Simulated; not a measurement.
**NbC(111) (Fm-3m bulk, slab 13 Å thick): relaxation and tunnelling images**

The task: relax NbC(111) (Fm-3m bulk, slab 13 Å thick) and compute the vacuum tail of its states by energy, as an STM tip samples it.

Method: DFT PBE, scalar-relativistic, plane waves, PAW.

## (1) Starting point

Symmetry: P-3m1, No. 164, trigonal system. The conventional cell has a = 3.111 Å, b = 3.111 Å, c = 32.702 Å, α = 90.00°, β = 90.00°, γ = 120.00°. C (site symmetry 3m) has 3 Nb at 2.20 Å as nearest neighbours. Around Nb (site symmetry 3m) lie 6 C at 2.20 Å. C (site symmetry 3m) has 6 Nb at 2.20 Å as nearest neighbours. Nb (site symmetry -3m) has 6 C at 2.20 Å as nearest neighbours.

Coordinates:

```cif
data_structure
_symmetry_space_group_name_H-M 'P-3m1'
_symmetry_Int_Tables_number 164
_cell_length_a 3.1113
_cell_length_b 3.1113
_cell_length_c 32.7017
_cell_angle_alpha 90.000
_cell_angle_beta 90.000
_cell_angle_gamma 120.000
_cell_volume 274.14
loop_
_atom_site_label
_atom_site_type_symbol
_atom_site_symmetry_multiplicity
_atom_site_Wyckoff_symbol
_atom_site_fract_x
_atom_site_fract_y
_atom_site_fract_z
_atom_site_occupancy
C1 C 2 d 0.33333 0.66667 0.30579 1
Nb1 Nb 2 d 0.66667 0.33333 0.34464 1
C2 C 2 c 0.00000 0.00000 0.38348 1
Nb2 Nb 2 d 0.33333 0.66667 0.42232 1
C3 C 2 d 0.66667 0.33333 0.46116 1
Nb3 Nb 1 b 0.00000 0.00000 0.50000 1
```

Slab cut from the bulk at the bulk's listed lattice constants, lower half held.

## (2) Relaxing the atoms

input.yaml reads:

```yaml
crystal:
  lattice:
    - [3.11126984, 0.0, 0.0]
    - [-1.55563492, 2.69443872, 0.0]
    - [0.0, 0.0, 32.7017059139]
  atoms:
    - { symbol: C, position: [0.33333333, 0.66666667, 0.3057944447] }
    - { symbol: Nb, position: [0.66666667, 0.33333333, 0.3446355595] }
    - { symbol: C, position: [0.0, 0.0, 0.3834766649] }
    - { symbol: Nb, position: [0.33333333, 0.66666667, 0.4223177797] }
    - { symbol: C, position: [0.66666667, 0.33333333, 0.4611588852] }
    - { symbol: Nb, position: [0.0, 0.0, 0.5] }
    - { symbol: C, position: [0.33333333, 0.66666667, 0.5388411148] }
    - { symbol: Nb, position: [0.66666667, 0.33333333, 0.5776822203] }
    - { symbol: C, position: [0.0, 0.0, 0.6165233351] }
    - { symbol: Nb, position: [0.33333333, 0.66666667, 0.6553644405] }
    - { symbol: C, position: [0.66666667, 0.33333333, 0.6942055553] }
basis:
  ecutwfc: 420.0
  fft_grid_basis: typed
kpoints:
  mp_grid: { grid: [9, 9, 1] }
hamiltonian:
  xc: pbe
  pseudopotentials: { kind: paw }
scf:
  occupations: { method: gaussian, width: 0.1 }
output:
  forces: true
  eigenvalues: true
efield:
  axis: 3
  dipole_correction: true
  ramp_width: 0.04
relax:
  adjacent_minimum: "off"
  f_tol: 0.04
  max_steps: 40
  constraints: [{ sites: [0, 1, 2, 3, 4] }]
```

Command:

```sh
$ dft run input.yaml --threads 1 --pin off --max-ram 2211MiB --backend cpu --events-out ev --progress --plain --runs-dir out
```

The program printed:

```text
Warning: RAYON_NUM_THREADS=1 ignored (pool sized by the plan → 1); use --threads N
Engine: dft, aarch64-unknown-linux-gnu
Pseudopotentials: kind: paw
Pseudopotential: C, paw, valence charge 4, recommended cutoff 420 eV (normal), C.paw
Pseudopotential: Nb, paw, valence charge 13, recommended cutoff 420 eV (normal), Nb.paw
Functional definition: PBE
  parameter kappa = 0.804
  parameter beta = 0.06672455060314922
  exchange = pbe_x(kappa = kappa, mu = beta*pi^2/3)
  correlation = pbe_c(beta = beta)
Crystal: 11 atoms, lattice volume = 274.143 Å³
Basis set: ecut = 420 eV, 5317 PW (Γ), exchange–correlation on 48×48×450 points (8 copies of the dense FFT grid, shifted against one another)
Bands: 56, of which v1, the nominal top of the filled ones, is band 45 counted from 1 (44 counted from 0)
Symmetry: 6 space group operations
k-points: 12 of 81 (time reversal used)
Non-local potential: C, projectors of the file, l = 0: 2, l = 1: 2, l = 2: 1
Non-local potential: Nb, projectors of the file, l = 0: 3, l = 1: 2, l = 2: 2, l = 3: 1
PAW form: soft (Blöchl's): semilocal exchange-correlation on the pseudo side does not see the compensation charge
PAW one-centre angular grid: C, 110 points (default); XC on 64 Gauss nodes
PAW one-centre angular grid: Nb, 590 points (default); XC on 64 Gauss nodes
Initial density: superposition of atomic densities (neutral atoms: chi_scale 0, normalization atom), corrected by the library's trained network
Initial wavefunctions: pseudopotential atomic-orbital guess
Functional: x = pbe(κ = 0.804, μ = 0.2195149727645171), c = pbe(β = 0.06672455060314922)
SCF iter   1: F=—  HF=-24265.679809 eV  |F-HF|=—  |Δ(HF+E_count)|=         —  Δρ=9.95e-3  dr2=4.75e0  ethr=1.77e-3  p=-0.000 e·Å  D=-3.60e-14 V/Å  ΔV_dip=0.00 eV  dr2_dipole=3.80e-7  V_vac-E_F(+/−)=6.33/6.33 eV  ⟨swp⟩=6.8  Hψ=3077  notcnv=0
efield: sawtooth ramp at fractional position 0.9800 (placed from the atoms, in the widest stretch of the axis that holds none; the zero of the levels goes with the place), width 0.0400; the density the first Hamiltonian is built on has a dipole p = -0.000 e·Å; the dipole correction subtracts the counter field D = -3.60e-14 V/Å, which shifts the + side's vacuum level by +0.00 eV against the − side's; the planar-averaged density in the ramp window peaks in size at 2.8e-6 e/Å³
preconditioner: auto → LDOS  [metal: Δε(μ)=0.020 eV  Ē_g=7.330 eV  σ=0.100 eV  W_gap=0.11  n_scr=22 (ndim 8)  ℏωp=15.7 eV  f_vac=0.530  D(μ)=4.80/eV (n_scr^D=18)  β→1.0]
SCF iter   2: F=—  HF=-24265.585111 eV  |F-HF|=—  |Δ(HF+E_count)|=   9.47e-2  Δρ=3.42e-3  dr2=4.86e-1  ethr=1.77e-3  p=-0.000 e·Å  D=-2.40e-6 V/Å  ΔV_dip=0.00 eV  dr2_dipole=6.59e-7  V_vac-E_F(+/−)=6.52/6.52 eV  ⟨swp⟩=1.7  Hψ=796  notcnv=0  defer=23
SCF iter   3: F=—  HF=-24265.573443 eV  |F-HF|=—  |Δ(HF+E_count)|=   1.17e-2  Δρ=6.26e-4  dr2=3.39e-3  ethr=5.46e-4  p=0.000 e·Å  D=8.60e-6 V/Å  ΔV_dip=-0.00 eV  dr2_dipole=9.58e-7  V_vac-E_F(+/−)=6.51/6.51 eV  ⟨swp⟩=1.6  Hψ=642  notcnv=0  defer=34
SCF iter   4: F=—  HF=-24265.571159 eV  |F-HF|=—  |Δ(HF+E_count)|=   2.28e-3  Δρ=1.86e-4  dr2=5.37e-4  ethr=3.80e-6  p=0.000 e·Å  D=1.12e-5 V/Å  ΔV_dip=-0.00 eV  dr2_dipole=1.84e-8  V_vac-E_F(+/−)=6.48/6.48 eV  ⟨swp⟩=3.4  Hψ=1209  notcnv=0  defer=26
iter 5 did not close the SCF: its close was put off for the readings that it lacked (scf_convergence_deferred on its scf_iter line)
SCF iter   5: F=-24265.571172 eV  HF=-24265.571170 eV  |F-HF|=2.07e-6  |Δ(HF+E_count)|=   1.14e-5  Δρ=4.08e-5  dr2=2.55e-6  ethr=6.04e-7  p=0.000 e·Å  D=4.11e-6 V/Å  ΔV_dip=-0.00 eV  dr2_dipole=2.67e-9  V_vac-E_F(+/−)=6.48/6.48 eV  ⟨swp⟩=1.8  Hψ=804  notcnv=0  defer=26
SCF iter   6: F=-24265.571173 eV  HF=-24265.571176 eV  |F-HF|=3.10e-6  |Δ(HF+E_count)|=   6.13e-6  Δρ=2.19e-5  dr2=3.62e-6  ethr=2.87e-9  p=-0.000 e·Å  D=-2.33e-7 V/Å  ΔV_dip=0.00 eV  dr2_dipole=4.11e-10  V_vac-E_F(+/−)=6.48/6.48 eV  ⟨swp⟩=10.3  Hψ=3328  notcnv=0
SCF 1 converged in 6 iterations: F = -24265.571173 eV  dr2 = 3.62e-6
relax step   1: F+E_penalty+E_count = -24265.57117300 eV  Δ(F+E_penalty+E_count) = +0.000e0 eV  max|allowed force component| = 3.511e0 eV/Å  Δτ_max = 0.0000 Å  (6 SCF iters, dr2 threshold 4.00e-5 eV, accepted)
Initial density: handed on by an earlier stage of this run
Initial wavefunctions: those handed on with the density
SCF iter   1: F=—  HF=-24266.303127 eV  |F-HF|=—  |Δ(HF+E_count)|=         —  Δρ=2.06e-2  dr2=9.80e0  ethr=3.10e-3  p=-0.000 e·Å  D=-2.68e-7 V/Å  ΔV_dip=0.00 eV  dr2_dipole=3.77e0  V_vac-E_F(+/−)=6.51/6.51 eV  ⟨swp⟩=5.0  Hψ=1711  notcnv=0  defer=29
efield: sawtooth ramp at fractional position 0.9800 (handed on by an earlier solve), width 0.0400; the density the first Hamiltonian is built on has a dipole p = -0.000 e·Å; the dipole correction subtracts the counter field D = -2.68e-7 V/Å, which shifts the + side's vacuum level by +0.00 eV against the − side's; the planar-averaged density in the ramp window peaks in size at 6.0e-7 e/Å³
preconditioner: auto → LDOS  [metal: Δε(μ)=0.056 eV  Ē_g=7.348 eV  σ=0.100 eV  W_gap=0.30  n_scr=22 (ndim 8)  ℏωp=15.7 eV  f_vac=0.529  D(μ)=3.15/eV (n_scr^D=14)  β→1.0]
SCF iter   2: F=—  HF=-24269.839538 eV  |F-HF|=—  |Δ(HF+E_count)|=    3.54e0  Δρ=6.07e-2  dr2=2.67e2  ethr=3.10e-3  p=-0.162 e·Å  D=-1.07e-1 V/Å  ΔV_dip=3.50 eV  dr2_dipole=1.39e2  V_vac-E_F(+/−)=9.26/5.76 eV  ⟨swp⟩=3.5  Hψ=1226  notcnv=0  defer=44  recentre
SCF iter   3: F=—  HF=-24266.107448 eV  |F-HF|=—  |Δ(HF+E_count)|=    3.73e0  Δρ=1.40e-2  dr2=6.96e0  ethr=3.10e-3  p=-0.002 e·Å  D=-1.21e-3 V/Å  ΔV_dip=0.04 eV  dr2_dipole=3.74e0  V_vac-E_F(+/−)=6.63/6.59 eV  ⟨swp⟩=3.0  Hψ=1358  notcnv=0  defer=27
SCF iter   4: F=—  HF=-24265.964885 eV  |F-HF|=—  |Δ(HF+E_count)|=   1.43e-1  Δρ=3.20e-3  dr2=7.33e-1  ethr=3.10e-3  p=-0.009 e·Å  D=-6.12e-3 V/Å  ΔV_dip=0.20 eV  dr2_dipole=4.19e-1  V_vac-E_F(+/−)=6.72/6.52 eV  ⟨swp⟩=1.8  Hψ=823  notcnv=0  defer=26
SCF iter   5: F=—  HF=-24265.949122 eV  |F-HF|=—  |Δ(HF+E_count)|=   1.58e-2  Δρ=1.24e-3  dr2=5.32e-2  ethr=8.24e-4  p=-0.017 e·Å  D=-1.15e-2 V/Å  ΔV_dip=0.38 eV  dr2_dipole=2.43e-2  V_vac-E_F(+/−)=6.86/6.49 eV  ⟨swp⟩=1.8  Hψ=929  notcnv=0  defer=35
SCF iter   6: F=—  HF=-24265.945690 eV  |F-HF|=—  |Δ(HF+E_count)|=   3.43e-3  Δρ=4.67e-4  dr2=5.32e-3  ethr=5.98e-5  p=-0.019 e·Å  D=-1.27e-2 V/Å  ΔV_dip=0.42 eV  dr2_dipole=2.88e-3  V_vac-E_F(+/−)=6.89/6.47 eV  ⟨swp⟩=1.8  Hψ=784  notcnv=0  defer=36
SCF iter   7: F=—  HF=-24265.945595 eV  |F-HF|=—  |Δ(HF+E_count)|=   9.47e-5  Δρ=1.63e-4  dr2=9.24e-4  ethr=5.97e-6  p=-0.020 e·Å  D=-1.29e-2 V/Å  ΔV_dip=0.42 eV  dr2_dipole=4.88e-4  V_vac-E_F(+/−)=6.89/6.47 eV  ⟨swp⟩=2.0  Hψ=932  notcnv=0  defer=36
SCF iter   8: F=-24265.945595 eV  HF=-24265.945598 eV  |F-HF|=2.82e-6  |Δ(HF+E_count)|=   2.56e-6  Δρ=3.44e-5  dr2=4.57e-6  ethr=1.12e-7  p=-0.019 e·Å  D=-1.28e-2 V/Å  ΔV_dip=0.42 eV  dr2_dipole=7.60e-10  V_vac-E_F(+/−)=6.89/6.47 eV  ⟨swp⟩=13.3  Hψ=3659  notcnv=0
SCF 2 converged in 8 iterations: F = -24265.945595 eV  dr2 = 4.57e-6
relax step   2: F+E_penalty+E_count = -24265.94559489 eV  Δ(F+E_penalty+E_count) = -3.744e-1 eV  max|allowed force component| = 8.453e-1 eV/Å  Δτ_max = 0.1943 Å  (8 SCF iters, dr2 threshold 1.00e-4 eV, accepted)
iter 1 solved again at ethr=1.39e-3 eV; its pass at ethr=3.10e-3 eV (dr2=1.24e0 eV) is discarded
SCF iter   1: F=—  HF=-24266.093063 eV  |F-HF|=—  |Δ(HF+E_count)|=         —  Δρ=1.24e-2  dr2=1.38e0  ethr=1.39e-3  p=-0.019 e·Å  D=-1.28e-2 V/Å  ΔV_dip=0.42 eV  dr2_dipole=1.59e-1  V_vac-E_F(+/−)=6.87/6.45 eV  ⟨swp⟩=1.8  Hψ=2272  notcnv=0  defer=52
efield: sawtooth ramp at fractional position 0.9800 (handed on by an earlier solve), width 0.0400; the density the first Hamiltonian is built on has a dipole p = -0.019 e·Å; the dipole correction subtracts the counter field D = -1.28e-2 V/Å, which shifts the + side's vacuum level by +0.42 eV against the − side's; the planar-averaged density in the ramp window peaks in size at 1.3e-6 e/Å³
preconditioner: auto → LDOS  [metal: Δε(μ)=0.092 eV  Ē_g=7.248 eV  σ=0.100 eV  W_gap=0.43  n_scr=22 (ndim 8)  ℏωp=15.7 eV  f_vac=0.525  D(μ)=4.54/eV (n_scr^D=18)  β→1.0]
SCF iter   2: F=—  HF=-24266.026223 eV  |F-HF|=—  |Δ(HF+E_count)|=   6.68e-2  Δρ=6.38e-3  dr2=2.48e-1  ethr=1.39e-3  p=-0.032 e·Å  D=-2.13e-2 V/Å  ΔV_dip=0.70 eV  dr2_dipole=8.97e-3  V_vac-E_F(+/−)=7.19/6.49 eV  ⟨swp⟩=3.1  Hψ=985  notcnv=0  defer=52
SCF iter   3: F=—  HF=-24265.996322 eV  |F-HF|=—  |Δ(HF+E_count)|=   2.99e-2  Δρ=1.86e-3  dr2=3.50e-2  ethr=2.78e-4  p=-0.018 e·Å  D=-1.17e-2 V/Å  ΔV_dip=0.38 eV  dr2_dipole=5.65e-3  V_vac-E_F(+/−)=6.85/6.47 eV  ⟨swp⟩=2.6  Hψ=1134  notcnv=0  defer=52
SCF iter   4: F=—  HF=-24265.992474 eV  |F-HF|=—  |Δ(HF+E_count)|=   3.85e-3  Δρ=4.42e-4  dr2=1.36e-3  ethr=3.93e-5  p=-0.022 e·Å  D=-1.44e-2 V/Å  ΔV_dip=0.47 eV  dr2_dipole=2.21e-4  V_vac-E_F(+/−)=6.94/6.47 eV  ⟨swp⟩=2.4  Hψ=881  notcnv=0  defer=52
SCF iter   5: F=—  HF=-24265.992439 eV  |F-HF|=—  |Δ(HF+E_count)|=   3.43e-5  Δρ=1.15e-4  dr2=6.68e-5  ethr=1.53e-6  p=-0.022 e·Å  D=-1.46e-2 V/Å  ΔV_dip=0.48 eV  dr2_dipole=2.17e-5  V_vac-E_F(+/−)=6.94/6.47 eV  ⟨swp⟩=2.0  Hψ=1020  notcnv=0  defer=52
SCF iter   6: F=-24265.992449 eV  HF=-24265.992450 eV  |F-HF|=1.06e-6  |Δ(HF+E_count)|=   1.05e-5  Δρ=3.64e-5  dr2=4.44e-6  ethr=5.02e-8  p=-0.022 e·Å  D=-1.47e-2 V/Å  ΔV_dip=0.48 eV  dr2_dipole=1.21e-7  V_vac-E_F(+/−)=6.95/6.47 eV  ⟨swp⟩=14.5  Hψ=3666  notcnv=0
SCF 3 converged in 6 iterations: F = -24265.992449 eV  dr2 = 4.44e-6
relax step   3: F+E_penalty+E_count = -24265.99244865 eV  Δ(F+E_penalty+E_count) = -4.685e-2 eV  max|allowed force component| = 2.957e-1 eV/Å  Δτ_max = 0.1328 Å  (6 SCF iters, dr2 threshold 4.47e-5 eV, accepted)
[... 8 lines left out ...]
relax step   4: F+E_penalty+E_count = -24265.99864598 eV  Δ(F+E_penalty+E_count) = -6.197e-3 eV  max|allowed force component| = 1.474e-1 eV/Å  Δτ_max = 0.0564 Å  (5 SCF iters, dr2 threshold 5.47e-6 eV, accepted)
[... 8 lines left out ...]
relax step   5: F+E_penalty+E_count = -24266.00014440 eV  Δ(F+E_penalty+E_count) = -1.498e-3 eV  max|allowed force component| = 1.245e-2 eV/Å  Δτ_max = 0.0132 Å  (5 SCF iters, dr2 threshold 2.66e-6 eV, accepted)
iter 1 solved again at ethr=2.37e-10 eV; its pass at ethr=3.10e-3 eV (dr2=2.11e-7 eV) is discarded
SCF iter   1: F=—  HF=-24266.000130 eV  |F-HF|=—  |Δ(HF+E_count)|=         —  Δρ=9.73e-6  dr2=2.12e-7  ethr=2.37e-10  p=-0.024 e·Å  D=-1.57e-2 V/Å  ΔV_dip=0.51 eV  dr2_dipole=1.36e-8  V_vac-E_F(+/−)=6.98/6.47 eV  ⟨swp⟩=1.2  Hψ=1658  notcnv=0
efield: sawtooth ramp at fractional position 0.9800 (handed on by an earlier solve), width 0.0400; the density the first Hamiltonian is built on has a dipole p = -0.024 e·Å; the dipole correction subtracts the counter field D = -1.57e-2 V/Å, which shifts the + side's vacuum level by +0.51 eV against the − side's; the planar-averaged density in the ramp window peaks in size at 8.3e-7 e/Å³
preconditioner: auto → LDOS  [metal: Δε(μ)=0.030 eV  Ē_g=7.237 eV  σ=0.100 eV  W_gap=0.16  n_scr=22 (ndim 8)  ℏωp=15.7 eV  f_vac=0.527  D(μ)=4.42/eV (n_scr^D=16)  β→1.0]
SCF iter   2: F=-24266.000144 eV  HF=-24266.000144 eV  |F-HF|=1.28e-8  |Δ(HF+E_count)|=   1.47e-5  Δρ=3.53e-6  dr2=7.55e-8  ethr=1.12e-10  p=-0.024 e·Å  D=-1.57e-2 V/Å  ΔV_dip=0.51 eV  dr2_dipole=5.37e-11  V_vac-E_F(+/−)=6.98/6.47 eV  ⟨swp⟩=4.2  Hψ=3115  notcnv=0
SCF 6 converged in 2 iterations: F = -24266.000144 eV  dr2 = 7.55e-8
relax step   6: F+E_penalty+E_count = -24266.00014446 eV  Δ(F+E_penalty+E_count) = -6.034e-8 eV  max|allowed force component| = 1.237e-2 eV/Å  Δτ_max = 0.0000 Å  (2 SCF iters, accepted)
SCF converged after 2 iterations
Free energy (F): -24266.000144 eV
Harris-Foulkes:  -24266.000144 eV  (|F-HF|=1.28e-8)
Internal energy: -24265.978066 eV  (E = F + TS)
E sigma→0 (E₀):  -24265.989105 eV
Entropy (-TS):   -0.022078 eV (-2.007 meV/atom)
Fermi energy:    3.873769 eV
Dipole field:    D = -0.015734 V/Å  (p = -0.023837 e·Å, saw-weighted, corrected)
Work function:   Φ+ = 6.9801 eV   Φ− = 6.4656 eV
Levels:          The Fermi level and band energies are counted from a zero that moves with the ramp; work functions are not
--- Per-component energies (eV) ---
  E_band       = -1398.300406
  E_kinetic    = 2507.413588
  E_local      = -162753.462628  (includes V_loc(G=0)·N_el)
  E_nonlocal   = 749.561755
  E_hartree    = 80047.942585
  E_xc         = -1171.764160
  E_vxc        = -1429.697010  (∫ρ·V_xc dr)
  E_paw        = -15955.004809  (= ΣΔE_a)
  E_vpaw       = -568.165996  (= ΣTr[D̂ρ^β])
  E_aug_tail   = 0.000080  (compensation charges beyond the density's cutoff)
  E_efield     = 0.000188  (sawtooth field / dipole correction)
  E_vefield    = 0.131347  (∫n·V_field dr)
  E_ewald      = 72309.335334
  E_smearing   = -0.022078  (= −TS)
  E_closure    = 0.000000  (closes the sum)
  Σ components = -24266.000144   (vs F -24266.000144, Δ=0.00e0)
--- Forces (eV/Å), atoms counted from 1 ---
  atom   1  C      0.00000000    -0.00000000     2.16361053
  atom   2  Nb    -0.00000000    -0.00000000    -3.42426394
  atom   3  C      0.00000000    -0.00000000     0.34886016
  atom   4  Nb     0.00000000    -0.00000000     0.29009103
  atom   5  C      0.00000000    -0.00000000     0.61240366
  atom   6  Nb    -0.00000000     0.00000000    -0.01200205
  atom   7  C      0.00000000    -0.00000000     0.01194898
  atom   8  Nb     0.00000000     0.00000000     0.01237270
  atom   9  C      0.00000000     0.00000000     0.00126331
  atom  10  Nb     0.00000000     0.00000000     0.00049310
  atom  11  C      0.00000000     0.00000000    -0.00497924
  max |Σ_I F_I| component: 2.02e-4 eV/Å
--- Band table (eV; the first three rows and the last of 12) ---
  k-point 0: bands = ["-51.7802", "-51.7080", "-51.6885", "-50.8928", "-50.6294", "-28.2765", "-27.9867", "-27.6925", "-27.5532", "-27.5532", "-27.5010", "-27.5010", "-27.4766", "-27.4766", "-27.0257", "-26.7903", "-26.6940", "-26.6940", "-26.4390", "-26.4390", "-9.4191", "-8.7192", "-7.7609", "-6.8389", "-5.4847", "-5.1733", "-2.9379", "-1.6629", "-0.9995", "-0.9995", "-0.3630", "-0.3630", "-0.2755", "0.6141", "0.6141", "0.8964", "1.5717", "1.5717", "1.7799", "2.5299", "2.5299", "3.4702", "3.4702", "3.7386", "3.8746", "3.8746", "4.4079", "4.4867", "4.4867", "4.8734", "4.8734", "5.1752", "5.8512", "5.8512", "5.9982", "6.0933"]
  k-point 1: bands = ["-51.7686", "-51.6978", "-51.6797", "-50.8826", "-50.6190", "-28.2449", "-27.9755", "-27.7107", "-27.6326", "-27.5856", "-27.5794", "-27.5565", "-27.5194", "-27.4922", "-27.0124", "-26.7840", "-26.7760", "-26.7137", "-26.5324", "-26.4595", "-9.1484", "-8.4928", "-7.6177", "-6.8278", "-5.4621", "-5.2651", "-2.8172", "-1.7202", "-0.8825", "-0.8545", "-0.6690", "-0.2432", "-0.0065", "0.1971", "0.6734", "0.9104", "1.0329", "1.5218", "1.5273", "1.8844", "2.4720", "2.6132", "2.9168", "3.3585", "3.8449", "4.2127", "4.6830", "4.9317", "4.9854", "5.1734", "5.2433", "5.6424", "5.8400", "6.0159", "6.0294", "6.1320"]
  k-point 2: bands = ["-51.7388", "-51.6718", "-51.6576", "-50.8568", "-50.5926", "-28.1662", "-27.9955", "-27.8635", "-27.8123", "-27.7628", "-27.6419", "-27.6392", "-27.5683", "-27.5320", "-27.0128", "-26.9744", "-26.7748", "-26.7631", "-26.7284", "-26.5111", "-8.4506", "-7.9634", "-7.3792", "-6.9547", "-5.4411", "-5.2249", "-2.3503", "-1.6999", "-1.2354", "-0.7270", "-0.6219", "-0.4450", "-0.2176", "-0.0867", "0.0887", "0.5919", "0.6777", "0.9557", "1.3911", "1.6561", "2.1206", "2.7242", "2.7904", "3.1007", "3.5803", "4.1581", "4.4375", "4.9659", "5.1951", "5.4225", "5.8926", "6.2196", "6.2502", "6.4704", "6.7545", "6.9328"]
  k-point 11: bands = ["-51.6643", "-51.6111", "-51.6040", "-50.7942", "-50.5284", "-28.1372", "-28.1287", "-28.1119", "-28.0185", "-27.9971", "-27.9701", "-27.7722", "-27.7305", "-27.7228", "-27.2092", "-27.1850", "-26.9922", "-26.9452", "-26.9147", "-26.6519", "-7.1982", "-7.1152", "-7.1130", "-6.6758", "-4.8116", "-4.6593", "-1.9963", "-1.9151", "-1.7345", "-1.3738", "-1.1414", "-0.6135", "-0.4817", "-0.4314", "-0.3881", "-0.2089", "-0.1501", "-0.0115", "0.9052", "1.0979", "3.0784", "3.1434", "3.6296", "3.6579", "5.0261", "5.0476", "5.2419", "5.7185", "5.7634", "5.7703", "5.9878", "6.4181", "6.5136", "7.2207", "7.3870", "7.5573"]
--- Relaxed structure (6 steps of the walk, 6 accepted, 0 SCFs on fresh bases) ---
  F+E_penalty+E_count = -24266.00014446 eV   max|allowed force component| = 1.237e-2 eV/Å
  atoms:
    - { symbol: C, position: [0.33333333333333326, 0.6666666666666665, 0.3057944447] }
    - { symbol: Nb, position: [0.6666666666666665, 0.33333333333333326, 0.3446355595] }
    - { symbol: C, position: [0.0, 0.0, 0.3834766649] }
    - { symbol: Nb, position: [0.33333333333333326, 0.6666666666666665, 0.4223177797] }
    - { symbol: C, position: [0.6666666666666665, 0.33333333333333326, 0.4611588852] }
    - { symbol: Nb, position: [8.152091289229526e-19, 7.441332596476898e-31, 0.502095787905375] }
    - { symbol: C, position: [0.33333333333333326, 0.6666666666666665, 0.5418918505496252] }
    - { symbol: Nb, position: [0.6666666666666665, 0.33333333333333326, 0.5826019320532345] }
    - { symbol: C, position: [1.613016929033844e-18, 3.025328662174214e-30, 0.6206701745441293] }
    - { symbol: Nb, position: [0.33333333333333326, 0.6666666666666665, 0.6648803079112346] }
    - { symbol: C, position: [0.6666666666666665, 0.33333333333333326, 0.696919520346415] }
```

It took 2.1 min on 1 thread of Arm Neoverse V1, shared host; peak memory 0.51 GiB.

The steps of the relaxation:

| step | energy from step 1 (eV/cell) | largest force component (eV/Å) |
| --- | --- | --- |
| 1 | 0.0000 | 3.5109 |
| 2 | -0.3744 | 0.8453 |
| 3 | -0.4213 | 0.2957 |
| 4 | -0.4275 | 0.1474 |
| 5 | -0.4290 | 0.0124 |
| 6 | -0.4290 | 0.0124 |

Step 1 is the start.

The cell repeats along c, and a dipole correction in the vacuum removes the field between the copies.

Atoms 1, 2, 3, 4, 5 (counted from 1; the input counts from 0) are held at their places.

This gives work function 6.98 eV (top face), 6.47 eV (bottom face); dipole along +c -0.024 e·Å per cell.

(Continued in part 2 of 2.)
